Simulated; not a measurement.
**C: a line through a two-coordinate scan**

One line of a two-coordinate grid on C (P6_3/mmc, No. 194; 8 atoms in the cell): amplitude of mode 18 (1231 cm⁻¹) is varied, at amplitude of mode 8 (768 cm⁻¹) = 0.000 Å.

A COD entry behind a cell of this session may itself be a prediction, so a difference from it is no test against experiment.

Program: an electronic-structure code. Level of theory: DFT LDA, scalar-relativistic, plane waves, PAW. These are calculated values, not measurements.

8 further runs of the same task are left out: 1 that didn't finish, 7 set aside as unsound or not needed. Runs told in other sessions of the task aren't counted.

**1. The starting structure**

Symmetry: P6_3/mmc, No. 194, hexagonal system. The conventional cell has a = 2.483 Å, b = 2.483 Å, c = 4.136 Å, α = 90.00°, β = 90.00°, γ = 120.00°. Around C (site symmetry 3m) lie 4 C at 1.52 to 1.55 Å.

As a file:

```cif
data_structure
_symmetry_space_group_name_H-M 'P6_3/mmc'
_symmetry_Int_Tables_number 194
_cell_length_a 2.4831
_cell_length_b 2.4831
_cell_length_c 4.1359
_cell_angle_alpha 90.000
_cell_angle_beta 90.000
_cell_angle_gamma 120.000
_cell_volume 22.08
loop_
_atom_site_label
_atom_site_type_symbol
_atom_site_symmetry_multiplicity
_atom_site_Wyckoff_symbol
_atom_site_fract_x
_atom_site_fract_y
_atom_site_fract_z
_atom_site_occupancy
C1 C 4 f 0.33333 0.66667 0.06283 1
```

It is the result of an earlier relaxation at this level (volume 5.52 Å³/atom; gap on the mesh: 3.03 eV).

**2. What is varied**

The energy is mapped over two normal modes frozen in (zone-centre modes of the cell shown, which folds in the wave vector (0, 1/2, 0) of the primitive cell).

First coordinate, amplitude of mode 8 (768 cm⁻¹), largest displacement: 11 values from −0.060 Å. Second coordinate, amplitude of mode 18 (1231 cm⁻¹), largest displacement: 11 values from −0.060 Å.

Nothing else is relaxed (the cell and all other modes fixed). Energies count from the relaxed high-symmetry cell. Points are written as (first, second).

The modes come from a phonon run on the reference cell, made beforehand.

Displacement patterns for an amplitude of 1 (Å):

```csv
atom,x1,y1,z1,x2,y2,z2
C1,1.000,0.000,0.000,1.000,0.000,0.000
C2,-1.000,0.000,0.000,-1.000,0.000,0.000
C3,-1.000,0.000,0.000,1.000,0.000,0.000
C4,1.000,0.000,0.000,-1.000,0.000,0.000
C5,-1.000,0.000,0.000,-1.000,0.000,0.000
C6,1.000,0.000,0.000,1.000,0.000,0.000
C7,1.000,0.000,0.000,-1.000,0.000,0.000
C8,-1.000,0.000,0.000,1.000,0.000,0.000
```

**3. Grid point (0.000 Å, −0.060 Å)**

input.yaml reads:

```yaml
crystal:
  lattice:
    - [-2.4831064207, 0.0, 0.0]
    - [0.0, 0.0, -4.1359115893]
    - [0.0, -4.3008664813, 0.0]
  atoms:
    - { symbol: C, position: [0.5241632817, 0.9371743693, 0.1666666667] }
    - { symbol: C, position: [-0.0241632817, 0.9371743693, 0.6666666667] }
    - { symbol: C, position: [1.0241632817, 0.4371743693, 0.3333333333] }
    - { symbol: C, position: [0.4758367183, 0.4371743693, 0.8333333333] }
    - { symbol: C, position: [0.4758367183, 0.5628256307, 0.1666666667] }
    - { symbol: C, position: [0.0241632817, 0.5628256307, 0.6666666667] }
    - { symbol: C, position: [0.9758367183, 0.0628256307, 0.3333333333] }
    - { symbol: C, position: [0.5241632817, 0.0628256307, 0.8333333333] }
basis:
  ecutwfc: 520.0
kpoints:
  mp_grid: { grid: [10, 6, 6] }
hamiltonian:
  xc: lda
  pseudopotentials: { kind: paw, paw: { folder: soft_1 } }
scf:
  occupations: { method: gaussian, width: 0.05 }
output:
  forces: true
  stress: true
  eigenvalues: true
```

On the command line:

```sh
dft run input.yaml --threads 2 --pin off --max-ram 4096MiB --backend cpu --events-out ev --progress --plain --runs-dir out
```

The log of the run, cut to the lines that bear on the results:

```text
Warning: <dir> the record states the generating functional pbe (its physics header spells it `PBE`), which answers neither for hamiltonian.xc's functional nor for the lda family's — results may be inconsistent (PPs are generated against a specific XC)
Warning: RAYON_NUM_THREADS=2 ignored (pool sized by the plan → 2); use --threads N
[...]
Pseudopotentials: kind: paw
Pseudopotential: C, paw, valence charge 4, recommended cutoff 420 eV (normal), <dir>
Functional definition: SPW92
[...]
Crystal: 8 atoms, lattice volume = 44.170 Å³
Basis set: ecut = 520 eV, 1169 PW (Γ)
Bands: 24, of which v1, the nominal top of the filled ones, is band 16 counted from 1 (15 counted from 0)
Symmetry: 8 space group operations
Space group: Pnna (ITA 52), of the structure as read, at distance tolerance 3.5e-5 Å
k-points: 96 of 360
[...]
SCF iter   1: F=—  HF=-1945.849598 eV  |F-HF|=—  |Δ(HF+E_count)|=         —  Δρ=1.49e-1  dr2=6.95e0  ethr=3.10e-3  ⟨swp⟩=6.0  Hψ=11055  notcnv=0  defer=1
[...]
SCF iter   6: F=-1942.815761 eV  HF=-1942.815761 eV  |F-HF|=3.20e-9  |Δ(HF+E_count)|=   4.91e-8  Δρ=3.62e-6  dr2=4.74e-9  ethr=3.13e-10  ⟨swp⟩=4.0  Hψ=6314  notcnv=0
[...]
SCF converged after 6 iterations
Free energy (F): -1942.815761 eV
[...]
E sigma→0 (E₀):  -1942.815761 eV
Fermi energy:    15.402889 eV
[...]
--- Forces (eV/Å), atoms counted from 1 ---
  atom   1  C      4.01707887     0.64673939     0.42927486
  atom   2  C     -4.01707887     0.64673939     0.42927486
  atom   3  C      4.01707887    -0.64673939     0.42927486
  atom   4  C     -4.01707887    -0.64673939     0.42927486
  atom   5  C     -4.01707887     0.64673939    -0.42927486
  atom   6  C      4.01707887     0.64673939    -0.42927486
  atom   7  C     -4.01707887    -0.64673939    -0.42927486
  atom   8  C      4.01707887    -0.64673939    -0.42927486
[...]
--- Stress (GPa, compression-positive) ---
       10.001198       0.000000       0.000000
        0.000000       6.681248       0.000000
        0.000000       0.000000       1.787833
  P = ⅓ Tr σ = 6.1568 GPa (61.568 kbar)
--- Band table (eV; the first three rows and the last of 96) ---
  k-point 0: bands = ["-8.1760", "-2.7794", "-2.4777", "-1.0688", "-0.1262", "2.3641", "3.7011", "4.3909", "7.3425", "7.6043", "9.6966", "10.9830", "11.3652", "13.8313", "13.8906", "14.0352", "17.5586", "18.0539", "18.5474", "18.6680", "21.9526", "21.9714", "22.0015"]
[...]
```

Run time: 4 s. Hardware: 2 threads of Arm Neoverse V1, shared host; peak memory 0.36 GiB.

Energy on the map's scale: 0.96 eV.

**4. Point (0.000 Å, −0.048 Å)**

input.yaml reads:

```yaml
crystal:
  lattice:
    - [-2.4831064207, 0.0, 0.0]
    - [0.0, 0.0, -4.1359115893]
    - [0.0, -4.3008664813, 0.0]
  atoms:
    - { symbol: C, position: [0.5193306254, 0.9371743693, 0.1666666667] }
    - { symbol: C, position: [-0.0193306254, 0.9371743693, 0.6666666667] }
    - { symbol: C, position: [1.0193306254, 0.4371743693, 0.3333333333] }
    - { symbol: C, position: [0.4806693746, 0.4371743693, 0.8333333333] }
    - { symbol: C, position: [0.4806693746, 0.5628256307, 0.1666666667] }
    - { symbol: C, position: [0.0193306254, 0.5628256307, 0.6666666667] }
    - { symbol: C, position: [0.9806693746, 0.0628256307, 0.3333333333] }
    - { symbol: C, position: [0.5193306254, 0.0628256307, 0.8333333333] }
basis:
  ecutwfc: 520.0
kpoints:
  mp_grid: { grid: [10, 6, 6] }
hamiltonian:
  xc: lda
  pseudopotentials: { kind: paw, paw: { folder: soft_1 } }
scf:
  occupations: { method: gaussian, width: 0.05 }
output:
  forces: true
  stress: true
  eigenvalues: true
```

On the command line:

```sh
dft run input.yaml --threads 2 --pin off --max-ram 4096MiB --backend cpu --events-out ev --progress --plain --runs-dir out
```

The log of the run, cut to the lines that bear on the results:

```text
Warning: <dir> the record states the generating functional pbe (its physics header spells it `PBE`), which answers neither for hamiltonian.xc's functional nor for the lda family's — results may be inconsistent (PPs are generated against a specific XC)
Warning: RAYON_NUM_THREADS=2 ignored (pool sized by the plan → 2); use --threads N
[...]
Pseudopotentials: kind: paw
Pseudopotential: C, paw, valence charge 4, recommended cutoff 420 eV (normal), <dir>
Functional definition: SPW92
[...]
Crystal: 8 atoms, lattice volume = 44.170 Å³
Basis set: ecut = 520 eV, 1169 PW (Γ)
Bands: 24, of which v1, the nominal top of the filled ones, is band 16 counted from 1 (15 counted from 0)
Symmetry: 8 space group operations
Space group: Pnna (ITA 52), of the structure as read, at distance tolerance 3.5e-5 Å
k-points: 96 of 360
[...]
SCF iter   1: F=—  HF=-1946.153829 eV  |F-HF|=—  |Δ(HF+E_count)|=         —  Δρ=1.48e-1  dr2=6.87e0  ethr=3.10e-3  ⟨swp⟩=6.0  Hψ=10958  notcnv=0  defer=4
[...]
SCF iter   6: F=-1943.162907 eV  HF=-1943.162907 eV  |F-HF|=2.79e-9  |Δ(HF+E_count)|=   4.97e-8  Δρ=3.36e-6  dr2=4.05e-9  ethr=3.13e-10  ⟨swp⟩=4.0  Hψ=6229  notcnv=0
[...]
SCF converged after 6 iterations
Free energy (F): -1943.162907 eV
[...]
E sigma→0 (E₀):  -1943.162907 eV
Fermi energy:    15.411581 eV
[...]
--- Forces (eV/Å), atoms counted from 1 ---
  atom   1  C      3.21497230     0.41202675     0.27372688
  atom   2  C     -3.21497230     0.41202675     0.27372688
  atom   3  C      3.21497230    -0.41202675     0.27372688
  atom   4  C     -3.21497230    -0.41202675     0.27372688
  atom   5  C     -3.21497230     0.41202675    -0.27372688
  atom   6  C      3.21497230     0.41202675    -0.27372688
  atom   7  C     -3.21497230    -0.41202675    -0.27372688
  atom   8  C      3.21497230    -0.41202675    -0.27372688
[...]
--- Stress (GPa, compression-positive) ---
        6.406059       0.000000       0.000000
        0.000000       4.265272       0.000000
        0.000000       0.000000       1.124063
  P = ⅓ Tr σ = 3.9318 GPa (39.318 kbar)
--- Band table (eV; the first three rows and the last of 96) ---
[... band rows left out ...]
[...]
```

Wall time 3.9 s (2 threads of Arm Neoverse V1, shared host); peak memory 0.36 GiB.

On the map this point reads 0.62 eV.

**5. Grid point (0.000 Å, −0.036 Å)**

input.yaml reads:

```yaml
crystal:
  lattice:
    - [-2.4831064207, 0.0, 0.0]
    - [0.0, 0.0, -4.1359115893]
    - [0.0, -4.3008664813, 0.0]
  atoms:
    - { symbol: C, position: [0.514497969, 0.9371743693, 0.1666666667] }
    - { symbol: C, position: [-0.014497969, 0.9371743693, 0.6666666667] }
    - { symbol: C, position: [1.014497969, 0.4371743693, 0.3333333333] }
    - { symbol: C, position: [0.485502031, 0.4371743693, 0.8333333333] }
    - { symbol: C, position: [0.485502031, 0.5628256307, 0.1666666667] }
    - { symbol: C, position: [0.014497969, 0.5628256307, 0.6666666667] }
    - { symbol: C, position: [0.985502031, 0.0628256307, 0.3333333333] }
    - { symbol: C, position: [0.514497969, 0.0628256307, 0.8333333333] }
basis:
  ecutwfc: 520.0
kpoints:
  mp_grid: { grid: [10, 6, 6] }
hamiltonian:
  xc: lda
  pseudopotentials: { kind: paw, paw: { folder: soft_1 } }
scf:
  occupations: { method: gaussian, width: 0.05 }
output:
  forces: true
  stress: true
  eigenvalues: true
```

On the command line:

```sh
dft run input.yaml --threads 2 --pin off --max-ram 4096MiB --backend cpu --events-out ev --progress --plain --runs-dir out
```

The log of the run, cut to the lines that bear on the results:

```text
Warning: <dir> the record states the generating functional pbe (its physics header spells it `PBE`), which answers neither for hamiltonian.xc's functional nor for the lda family's — results may be inconsistent (PPs are generated against a specific XC)
Warning: RAYON_NUM_THREADS=2 ignored (pool sized by the plan → 2); use --threads N
[...]
Pseudopotentials: kind: paw
Pseudopotential: C, paw, valence charge 4, recommended cutoff 420 eV (normal), <dir>
Functional definition: SPW92
[...]
Crystal: 8 atoms, lattice volume = 44.170 Å³
Basis set: ecut = 520 eV, 1169 PW (Γ)
Bands: 24, of which v1, the nominal top of the filled ones, is band 16 counted from 1 (15 counted from 0)
Symmetry: 8 space group operations
Space group: Pnna (ITA 52), of the structure as read, at distance tolerance 3.5e-5 Å
k-points: 96 of 360
[...]
SCF iter   1: F=—  HF=-1946.391550 eV  |F-HF|=—  |Δ(HF+E_count)|=         —  Δρ=1.47e-1  dr2=6.81e0  ethr=3.10e-3  ⟨swp⟩=6.0  Hψ=10845  notcnv=0  defer=7
[...]
SCF iter   6: F=-1943.432988 eV  HF=-1943.432988 eV  |F-HF|=2.73e-9  |Δ(HF+E_count)|=   4.00e-8  Δρ=3.53e-6  dr2=4.06e-9  ethr=3.13e-10  ⟨swp⟩=3.9  Hψ=6129  notcnv=0
[...]
SCF converged after 6 iterations
Free energy (F): -1943.432988 eV
[...]
E sigma→0 (E₀):  -1943.432988 eV
Fermi energy:    15.419219 eV
[...]
--- Forces (eV/Å), atoms counted from 1 ---
  atom   1  C      2.41169124     0.23092302     0.15372652
  atom   2  C     -2.41169124     0.23092302     0.15372652
  atom   3  C      2.41169124    -0.23092302     0.15372652
  atom   4  C     -2.41169124    -0.23092302     0.15372652
  atom   5  C     -2.41169124     0.23092302    -0.15372652
  atom   6  C      2.41169124     0.23092302    -0.15372652
  atom   7  C     -2.41169124    -0.23092302    -0.15372652
  atom   8  C      2.41169124    -0.23092302    -0.15372652
[...]
--- Stress (GPa, compression-positive) ---
        3.604805       0.000000       0.000000
        0.000000       2.392472       0.000000
        0.000000       0.000000       0.618985
  P = ⅓ Tr σ = 2.2054 GPa (22.054 kbar)
--- Band table (eV; the first three rows and the last of 96) ---
[... band rows left out ...]
[...]
```

It took 3.9 s on 2 threads of Arm Neoverse V1, shared host; peak memory 0.36 GiB.

That is 0.35 eV from the zero.

(Continued in part 2 of 2.)
